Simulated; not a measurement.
# InAs: bonding charge in real space, part 2 of 3

For InAs at its listed geometry, this session asks how the density differs from that of free atoms, which states sit where, where a hole goes, how the density follows a moved atom, how expansion changes the bonding charge and how the functional moves the density.

DFT PBEsol, scalar-relativistic, plane waves, PAW. The steps go on from the part before.

**5. Removing 0.25 electron a cell**

A uniform background keeps the cell neutral, and the atoms stay fixed.

Contents of input.yaml:

```yaml
crystal:
  lattice:
    - [7.566173, 0.0, 0.0]
    - [0.0, 7.566173, 0.0]
    - [0.0, 0.0, 7.566173]
  atoms:
    - { symbol: In, position: [0.343311, 0.156689, 0.843311] }
    - { symbol: In, position: [0.156689, 0.843311, 0.343311] }
    - { symbol: In, position: [0.843311, 0.343311, 0.156689] }
    - { symbol: In, position: [0.656689, 0.656689, 0.656689] }
    - { symbol: In, position: [0.656689, 0.843311, 0.156689] }
    - { symbol: In, position: [0.843311, 0.156689, 0.656689] }
    - { symbol: In, position: [0.156689, 0.656689, 0.843311] }
    - { symbol: In, position: [0.343311, 0.343311, 0.343311] }
    - { symbol: As, position: [0.140866, 0.359134, 0.640866] }
    - { symbol: As, position: [0.359134, 0.640866, 0.140866] }
    - { symbol: As, position: [0.640866, 0.140866, 0.359134] }
    - { symbol: As, position: [0.859134, 0.859134, 0.859134] }
    - { symbol: As, position: [0.859134, 0.640866, 0.359134] }
    - { symbol: As, position: [0.640866, 0.359134, 0.859134] }
    - { symbol: As, position: [0.359134, 0.859134, 0.640866] }
    - { symbol: As, position: [0.140866, 0.140866, 0.140866] }
total_charge: 0.25
basis:
  ecutwfc: 500
  fft_grid_basis: typed
kpoints:
  mp_grid: { grid: [6, 6, 6] }
hamiltonian:
  xc: pbesol
  pseudopotentials: { kind: paw }
scf:
  occupations: { method: gaussian, width: 0.05 }
output:
  forces: true
  stress: true
  eigenvalues: true
  bader: true
  write_density: true
  volumetric_format: npy
```

Command:

```
dft run input.yaml --threads 4 --pin off --max-ram 8192MiB --backend cpu --events-out ev --progress --plain --runs-dir out
```

The log of the run:

```text
Warning: RAYON_NUM_THREADS=4 ignored (pool sized by the plan → 4); use --threads N
Engine: dft, x86_64-unknown-linux-gnu
Pseudopotentials: kind: paw
Pseudopotential: In, paw, valence charge 13, recommended cutoff 420 eV (normal), In.paw
Pseudopotential: As, paw, valence charge 15, recommended cutoff 420 eV (normal), As.paw
Functional definition: PBEsol
  exchange = pbesol_x
  correlation = pbesol_c
Crystal: 16 atoms, lattice volume = 433.141 Å³
Basis set: ecut = 500 eV, 11067 PW (Γ), exchange–correlation on 120×120×120 points (8 copies of the dense FFT grid, shifted against one another)
Bands: 135, of which v1, the nominal top of the filled ones, is band 112 counted from 1 (111 counted from 0)
Symmetry: 24 space group operations
Space group: Pa-3 (ITA 205), of the structure as read, at distance tolerance 7.6e-5 Å
k-points: 24 of 216
Non-local potential: In, projectors of the file, l = 0: 2, l = 1: 2, l = 2: 2, l = 3: 2
Non-local potential: As, projectors of the file, l = 0: 2, l = 1: 2, l = 2: 3, l = 3: 1
PAW form: soft (Blöchl's): semilocal exchange-correlation on the pseudo side does not see the compensation charge
PAW frozen core: In, regenerated for the run's functional, and the local potential with it (the file was generated under x = pbe(κ = 0.804, μ = 0.2195149727645171), c = pbe(β = 0.06672455060314922))
PAW frozen core: As, regenerated for the run's functional, and the local potential with it (the file was generated under x = pbe(κ = 0.804, μ = 0.2195149727645171), c = pbe(β = 0.06672455060314922))
PAW one-centre angular grid: In, 590 points (default); XC on 64 Gauss nodes
PAW one-centre angular grid: As, 590 points (default); XC on 64 Gauss nodes
Initial density: superposition of atomic densities (neutral atoms scaled as one to the charged cell's electrons: chi_scale 0, normalization atom), corrected by the library's trained network
Initial wavefunctions: pseudopotential atomic-orbital guess
Functional: x = pbesol(κ = 0.804, μ = 0.12345679012345678), c = pbesol(β = 0.046)
SCF iter   1: F=—  HF=-82711.024119 eV  |F-HF|=—  |Δ(HF+E_count)|=         —  Δρ=2.95e-3  dr2=4.05e-2  ethr=1.77e-3  ⟨swp⟩=6.0  Hψ=11822  notcnv=0  defer=31
preconditioner: auto → Resta (q_TF=auto, 2.444 Å⁻¹)  ε∞=3.5  [insulator: Δε(μ)=0.057 eV  Ē_g=13.496 eV  σ=0.050 eV  W_gap=0.58  n_scr=92 (ndim 8)  ℏωp=21.4 eV  f_vac=0.000  D(μ)=2.11/eV (n_scr^D=6)  ε∞_Penn≈3.5]
SCF iter   2: F=—  HF=-82711.002058 eV  |F-HF|=—  |Δ(HF+E_count)|=   2.21e-2  Δρ=1.67e-3  dr2=1.00e-2  ethr=1.81e-5  ⟨swp⟩=2.3  Hψ=5881  notcnv=0  defer=183
SCF iter   3: F=—  HF=-82711.000237 eV  |F-HF|=—  |Δ(HF+E_count)|=   1.82e-3  Δρ=5.19e-4  dr2=1.15e-3  ethr=4.48e-6  ⟨swp⟩=2.0  Hψ=4464  notcnv=0  defer=74
automatic band count: iteration 3 solves 130 bands in place of 135: the levels show a gap, and the empty bands left out lie too high to hold charge; the band table lists the bands solved (type scf.n_extra_bands for more)
SCF iter   4: F=—  HF=-82710.999993 eV  |F-HF|=—  |Δ(HF+E_count)|=   2.44e-4  Δρ=1.88e-4  dr2=1.28e-4  ethr=5.14e-7  ⟨swp⟩=2.0  Hψ=4533  notcnv=0  defer=74
SCF iter   5: F=—  HF=-82711.000022 eV  |F-HF|=—  |Δ(HF+E_count)|=   2.92e-5  Δρ=7.66e-5  dr2=1.95e-5  ethr=5.74e-8  ⟨swp⟩=2.0  Hψ=5493  notcnv=0  defer=74
SCF iter   6: F=—  HF=-82710.999962 eV  |F-HF|=—  |Δ(HF+E_count)|=   6.02e-5  Δρ=2.31e-5  dr2=2.48e-6  ethr=8.70e-9  ⟨swp⟩=2.0  Hψ=5493  notcnv=0  defer=74
SCF iter   7: F=-82710.999962 eV  HF=-82710.999962 eV  |F-HF|=1.84e-8  |Δ(HF+E_count)|=   2.40e-7  Δρ=3.69e-6  dr2=7.89e-8  ethr=4.47e-11  ⟨swp⟩=8.1  Hψ=13702  notcnv=0
SCF 1 converged in 7 iterations: F = -82710.999962 eV  dr2 = 7.89e-8
SCF converged after 7 iterations
Free energy (F): -82710.999962 eV
Harris-Foulkes:  -82710.999962 eV  (|F-HF|=1.84e-8)
Internal energy: -82710.997330 eV  (E = F + TS)
E sigma→0 (E₀):  -82710.998646 eV
Entropy (-TS):   -0.002632 eV (-0.165 meV/atom)
Fermi energy:    7.957351 eV
--- Per-component energies (eV) ---
  E_band       = -2465.078652
  E_kinetic    = 2757.408596
  E_local      = -24961.677890  (includes V_loc(G=0)·N_el)
  E_nonlocal   = -2400.210721
  E_hartree    = 12068.402147
  E_xc         = -2327.343594
  E_vxc        = -1420.066412  (∫ρ·V_xc dr)
  E_paw        = -47017.992744  (= ΣΔE_a)
  E_vpaw       = -577.355066  (= ΣTr[D̂ρ^β])
  E_aug_tail   = 0.000006  (compensation charges beyond the density's cutoff)
  E_ewald      = -20839.201780
  E_core_change = 9.618649  (= ΣΔE_core)
  E_smearing   = -0.002632  (= −TS)
  E_closure    = 0.000000  (closes the sum)
  E_deformation_potential = 3.470229  (in the stress; not in F)
  Σ components = -82710.999962   (vs F -82710.999962, Δ=0.00e0)
--- Forces (eV/Å), atoms counted from 1 ---
  atom   1  In    -0.04556788     0.04556788    -0.04556788
  atom   2  In     0.04556788    -0.04556788    -0.04556788
  atom   3  In    -0.04556788    -0.04556788     0.04556788
  atom   4  In     0.04556788     0.04556788     0.04556788
  atom   5  In     0.04556788    -0.04556788     0.04556788
  atom   6  In    -0.04556788     0.04556788     0.04556788
  atom   7  In     0.04556788     0.04556788    -0.04556788
  atom   8  In    -0.04556788    -0.04556788    -0.04556788
  atom   9  As     0.00026749    -0.00026749     0.00026749
  atom  10  As    -0.00026749     0.00026749     0.00026749
  atom  11  As     0.00026749     0.00026749    -0.00026749
  atom  12  As    -0.00026749    -0.00026749    -0.00026749
  atom  13  As    -0.00026749     0.00026749    -0.00026749
  atom  14  As     0.00026749    -0.00026749    -0.00026749
  atom  15  As    -0.00026749    -0.00026749     0.00026749
  atom  16  As     0.00026749     0.00026749     0.00026749
  max |Σ_I F_I| component: 4.80e-17 eV/Å
--- Stress (GPa, compression-positive) ---
       -2.855435       0.000000       0.000000
        0.000000      -2.855435       0.000000
        0.000000       0.000000      -2.855435
  P = ⅓ Tr σ = -2.8554 GPa (-28.554 kbar)
--- Band table (eV; the first three rows and the last of 24) ---
  k-point 0: bands = ["-27.1327", "-27.1327", "-27.1327", "-27.1326", "-27.1326", "-27.1326", "-27.1325", "-27.1325", "-27.1324", "-27.1324", "-27.1324", "-27.1324", "-27.1324", "-27.1324", "-27.1324", "-27.1324", "-27.1124", "-27.1124", "-27.1124", "-27.1122", "-27.1112", "-27.1108", "-27.1108", "-27.1108", "-27.1107", "-27.1107", "-27.1107", "-27.1103", "-27.1103", "-27.1103", "-27.1103", "-27.1103", "-27.1102", "-27.1102", "-27.1102", "-27.1102", "-27.1102", "-27.1099", "-27.1099", "-27.1099", "-6.4825", "-6.4696", "-6.4696", "-6.4696", "-6.4032", "-6.4032", "-6.4032", "-6.3229", "-6.3229", "-6.3229", "-6.3211", "-6.3096", "-6.3096", "-6.3092", "-6.3092", "-6.3092", "-6.2990", "-6.2990", "-6.2990", "-6.2866", "-6.2866", "-6.2866", "-6.2778", "-6.2778", "-6.2583", "-6.2583", "-6.2583", "-6.2476", "-6.2476", "-6.2476", "-6.2370", "-6.2370", "-6.2370", "-6.2338", "-6.2338", "-6.2338", "-6.2338", "-6.2182", "-6.2182", "-6.2182", "-3.7515", "-2.3712", "-2.3712", "-2.3712", "-1.9660", "-1.9660", "-1.9660", "-1.6482", "2.2022", "2.2022", "2.2022", "2.7414", "2.7414", "2.7414", "4.1850", "4.6695", "4.6695", "5.3228", "5.3228", "5.3228", "5.6196", "5.6196", "5.6196", "6.2001", "6.2322", "6.2322", "6.2322", "7.0048", "7.0048", "7.3836", "8.1500", "8.1500", "8.1500", "9.4971", "10.2131", "10.2131", "10.2131", "10.7515", "10.7515", "10.7515", "11.2077", "11.3669", "11.3669", "11.3669", "11.4945", "11.4945", "11.4945", "13.0559", "13.0559", "13.0559"]
  k-point 1: bands = ["-27.1327", "-27.1327", "-27.1327", "-27.1326", "-27.1326", "-27.1326", "-27.1325", "-27.1325", "-27.1324", "-27.1324", "-27.1324", "-27.1324", "-27.1324", "-27.1324", "-27.1324", "-27.1323", "-27.1124", "-27.1124", "-27.1124", "-27.1122", "-27.1111", "-27.1109", "-27.1108", "-27.1108", "-27.1107", "-27.1107", "-27.1107", "-27.1104", "-27.1103", "-27.1103", "-27.1103", "-27.1103", "-27.1102", "-27.1102", "-27.1102", "-27.1101", "-27.1101", "-27.1099", "-27.1099", "-27.1099", "-6.4835", "-6.4720", "-6.4670", "-6.4654", "-6.4108", "-6.4099", "-6.3974", "-6.3287", "-6.3234", "-6.3228", "-6.3160", "-6.3109", "-6.3097", "-6.3087", "-6.3087", "-6.3076", "-6.2998", "-6.2978", "-6.2955", "-6.2873", "-6.2865", "-6.2847", "-6.2800", "-6.2779", "-6.2591", "-6.2575", "-6.2575", "-6.2523", "-6.2468", "-6.2459", "-6.2376", "-6.2369", "-6.2366", "-6.2350", "-6.2347", "-6.2337", "-6.2300", "-6.2202", "-6.2172", "-6.2161", "-3.6924", "-2.5633", "-2.3438", "-2.3296", "-1.9908", "-1.9446", "-1.9146", "-1.6709", "2.1631", "2.2210", "2.2327", "2.7023", "2.7459", "2.9864", "3.9079", "4.5291", "4.8753", "5.1518", "5.2707", "5.5831", "5.5873", "5.6139", "5.7183", "6.0190", "6.4532", "6.4612", "6.5818", "6.7380", "7.0134", "7.1553", "8.0206", "8.0655", "8.4435", "9.1326", "9.7794", "10.0784", "10.3665", "10.4623", "10.7663", "10.8240", "10.9580", "11.2031", "11.3230", "11.5296", "11.7779", "11.8780", "12.2233", "12.5198", "12.7765", "12.9003"]
  k-point 2: bands = ["-27.1327", "-27.1327", "-27.1326", "-27.1326", "-27.1326", "-27.1325", "-27.1325", "-27.1325", "-27.1324", "-27.1324", "-27.1324", "-27.1324", "-27.1324", "-27.1324", "-27.1323", "-27.1323", "-27.1124", "-27.1124", "-27.1124", "-27.1123", "-27.1111", "-27.1109", "-27.1108", "-27.1108", "-27.1107", "-27.1107", "-27.1107", "-27.1105", "-27.1104", "-27.1103", "-27.1103", "-27.1103", "-27.1102", "-27.1102", "-27.1101", "-27.1101", "-27.1101", "-27.1099", "-27.1099", "-27.1099", "-6.4841", "-6.4774", "-6.4587", "-6.4553", "-6.4275", "-6.4250", "-6.3822", "-6.3428", "-6.3236", "-6.3201", "-6.3169", "-6.3118", "-6.3075", "-6.3075", "-6.3063", "-6.3045", "-6.3016", "-6.2959", "-6.2894", "-6.2888", "-6.2873", "-6.2841", "-6.2818", "-6.2786", "-6.2599", "-6.2579", "-6.2557", "-6.2555", "-6.2447", "-6.2422", "-6.2383", "-6.2371", "-6.2364", "-6.2361", "-6.2339", "-6.2338", "-6.2270", "-6.2256", "-6.2150", "-6.2133", "-3.5200", "-2.9101", "-2.2684", "-2.2155", "-2.0621", "-1.9373", "-1.8868", "-1.7305", "2.1110", "2.2024", "2.4027", "2.7302", "2.7435", "3.4251", "3.5413", "4.4341", "4.7873", "4.9188", "5.1427", "5.4142", "5.7938", "5.8167", "6.1665", "6.1892", "6.5586", "6.6403", "6.7092", "6.7722", "7.0165", "7.2617", "7.6543", "7.8468", "8.5114", "8.8555", "9.0007", "9.7662", "10.0544", "10.5544", "10.6721", "10.9516", "11.0097", "11.1876", "11.6579", "11.8425", "12.0350", "12.0388", "12.0842", "12.4395", "12.4555", "12.7050"]
  k-point 23: bands = ["-27.1326", "-27.1326", "-27.1326", "-27.1326", "-27.1326", "-27.1326", "-27.1326", "-27.1326", "-27.1324", "-27.1324", "-27.1324", "-27.1324", "-27.1323", "-27.1323", "-27.1323", "-27.1323", "-27.1124", "-27.1124", "-27.1124", "-27.1124", "-27.1109", "-27.1109", "-27.1109", "-27.1109", "-27.1107", "-27.1107", "-27.1107", "-27.1107", "-27.1102", "-27.1102", "-27.1102", "-27.1102", "-27.1102", "-27.1102", "-27.1102", "-27.1102", "-27.1100", "-27.1100", "-27.1100", "-27.1100", "-6.4474", "-6.4474", "-6.4474", "-6.4474", "-6.4382", "-6.4382", "-6.4382", "-6.4382", "-6.3055", "-6.3055", "-6.3055", "-6.3055", "-6.3048", "-6.3048", "-6.3048", "-6.3048", "-6.2947", "-6.2947", "-6.2947", "-6.2947", "-6.2844", "-6.2844", "-6.2844", "-6.2844", "-6.2490", "-6.2490", "-6.2490", "-6.2490", "-6.2476", "-6.2476", "-6.2476", "-6.2476", "-6.2244", "-6.2244", "-6.2244", "-6.2244", "-6.2240", "-6.2240", "-6.2240", "-6.2240", "-2.5246", "-2.5246", "-2.5246", "-2.5246", "-2.2864", "-2.2864", "-2.2864", "-2.2864", "2.8678", "2.8678", "2.8678", "2.8678", "3.4652", "3.4652", "3.4652", "3.4652", "5.6985", "5.6985", "5.6985", "5.6985", "6.0135", "6.0135", "6.0135", "6.0135", "6.0960", "6.0960", "6.0960", "6.0960", "6.3905", "6.3905", "6.3905", "6.3905", "9.8157", "9.8157", "9.8157", "9.8157", "10.1488", "10.1488", "10.1488", "10.1488", "11.7000", "11.7000", "11.7000", "11.7000", "11.9534", "11.9534", "11.9534", "11.9534", "12.5479", "12.5479"]
--- Bader charges: 16 sites ---
  site symbol  charge [e]  shift [e]
     0     In      0.6802     0.0010
     1     In      0.6802     0.0010
     2     In      0.6802     0.0010
     3     In      0.6802     0.0010
     4     In      0.6802     0.0010
     5     In      0.6802     0.0010
     6     In      0.6802     0.0010
     7     In      0.6802     0.0010
     8     As     -0.6489     0.0010
     9     As     -0.6489     0.0010
    10     As     -0.6489     0.0010
    11     As     -0.6489     0.0010
    12     As     -0.6489     0.0010
    13     As     -0.6489     0.0010
    14     As     -0.6489     0.0010
    15     As     -0.6490     0.0010
  estimated error of the sums over rays = 4.7e-4 e
```

It took 77 s on 4 threads of Intel Xeon Platinum 8259CL at 2.50GHz (Skylake/Cascade Lake), shared host; peak memory 2.6 GiB.

Change of density for each electron removed.

Density after less before, for each carrier, in a lattice plane of the grid's cell (edges 7.57 and 7.57 Å, at 0.141 of the third edge), which holds In and As.

Values in 10⁻³ per Å³, 12 rows by 12 columns:
```
-0.81 -1.22 -1.55 -1.33 -1.70 -3 -2.88 -1.96 -1.50 -1.17 -0.88 -0.72
-0.85 -0.93 -1.89 -1.67 -3.06 -1.56 -2.44 -2.17 -2.46 -2.36 -1.69 -1.26
-1.51 -1.67 -2.88 -2.63 -0.91 -2.22 -1.51 -1.67 -2.88 -2.63 -0.91 -2.22
-2.44 -2.17 -2.46 -2.36 -1.69 -1.26 -0.85 -0.93 -1.89 -1.67 -3.06 -1.56
-2.88 -1.96 -1.50 -1.17 -0.88 -0.72 -0.81 -1.22 -1.55 -1.33 -1.70 -3.00
-1.72 -1.20 -0.93 -0.85 -0.77 -0.91 -2.63 -5.66 -4.83 -3.35 -2.75 -2.50
-0.98 -1.02 -1.15 -1.27 -1.06 -1.55 -6.11 -7.65 -1.69 -3.62 -2.73 -1.36
-1.07 -2.05 -3.23 -3.29 -1.77 -1.26 -4.36 -1.66 -1.21 -5.20 -3.02 -1.03
-1.68 -2.82 -5.34 -6.51 -2.80 -0.85 -1.68 -2.82 -5.34 -6.51 -2.80 -0.85
-4.36 -1.66 -1.21 -5.20 -3.02 -1.03 -1.07 -2.05 -3.23 -3.29 -1.77 -1.26
-6.11 -7.65 -1.69 -3.62 -2.73 -1.36 -0.98 -1.02 -1.15 -1.27 -1.06 -1.55
-2.63 -5.66 -4.83 -3.35 -2.75 -2.50 -1.72 -1.20 -0.93 -0.85 -0.77 -0.91
```
Columns run along the first of these edges and rows up along the second, over one cell in 12 and 12 even steps from the bottom left corner. Atoms in the plane (fractional): In at (0.34, 0.84), In at (0.84, 0.66), As at (0.64, 0.36), As at (0.14, 0.14).

On which atoms does the carrier sit?

- In space (atomic cells sized by Bader volumes, not orbital character) the change of density that the hole brings, screening included, divides as As about 65 % and In about 35 %; this need not match the band edge's orbital character.
- Outside the cores it is densest at the edge of the As core regions.
- There is almost no counter-flow of charge.

**6. Moving As16 by 0.15 Å**

The shift is (0.000, 0.000, 0.150) Å; all periodic copies of the atom move with it.

Contents of input.yaml:

```yaml
crystal:
  lattice:
    - [7.566173, 0.0, 0.0]
    - [0.0, 7.566173, 0.0]
    - [0.0, 0.0, 7.566173]
  atoms:
    - { symbol: In, position: [0.343311, 0.156689, 0.843311] }
    - { symbol: In, position: [0.156689, 0.843311, 0.343311] }
    - { symbol: In, position: [0.843311, 0.343311, 0.156689] }
    - { symbol: In, position: [0.656689, 0.656689, 0.656689] }
    - { symbol: In, position: [0.656689, 0.843311, 0.156689] }
    - { symbol: In, position: [0.843311, 0.156689, 0.656689] }
    - { symbol: In, position: [0.156689, 0.656689, 0.843311] }
    - { symbol: In, position: [0.343311, 0.343311, 0.343311] }
    - { symbol: As, position: [0.140866, 0.359134, 0.640866] }
    - { symbol: As, position: [0.359134, 0.640866, 0.140866] }
    - { symbol: As, position: [0.640866, 0.140866, 0.359134] }
    - { symbol: As, position: [0.859134, 0.859134, 0.859134] }
    - { symbol: As, position: [0.859134, 0.640866, 0.359134] }
    - { symbol: As, position: [0.640866, 0.359134, 0.859134] }
    - { symbol: As, position: [0.359134, 0.859134, 0.640866] }
    - { symbol: As, position: [0.140866, 0.140866, 0.160691082] }
basis:
  ecutwfc: 500
  fft_grid_basis: typed
kpoints:
  mp_grid: { grid: [6, 6, 6] }
hamiltonian:
  xc: pbesol
  pseudopotentials: { kind: paw }
scf:
  occupations: { method: gaussian, width: 0.05 }
output:
  forces: true
  stress: true
  eigenvalues: true
  bader: true
  write_density: true
  volumetric_format: npy
```

Command:

```
dft run input.yaml --threads 4 --pin off --max-ram 8192MiB --backend cpu --events-out ev --progress --plain --runs-dir out
```

The log of the run (excerpt; [...] marks lines left out):

```text
Warning: RAYON_NUM_THREADS=4 ignored (pool sized by the plan → 4); use --threads N
[...]
[... 4 set-up lines as earlier in the session ...]
[...]
Crystal: 16 atoms, lattice volume = 433.141 Å³
[...]
     2     In      0.6709     0.0010
     3     In      0.6731     0.0010
     4     In      0.6725     0.0010
     5     In      0.6721     0.0010
     6     In      0.6680     0.0010
     7     In      0.6742     0.0012
     8     As     -0.6681     0.0010
     9     As     -0.6718     0.0010
    10     As     -0.6734     0.0010
    11     As     -0.6758     0.0010
    12     As     -0.6726     0.0010
    13     As     -0.6697     0.0010
    14     As     -0.6718     0.0010
    15     As     -0.6683     0.0012
  estimated error of the sums over rays = 4.6e-4 e
```

It took 4.2 min on 4 threads of Intel Xeon Platinum 8259CL at 2.50GHz (Skylake/Cascade Lake), shared host; peak memory 5.5 GiB.

Change of the density less the rigid motion of the neutral atom's own density.

About 0.12 e is rearranged in the cell. 

The force on it changes by 0.96 eV/Å along the move, against it: a stiffness of about 6.4 eV/Å² for this sublattice shift.

(Part 2 of 3 ends here.)
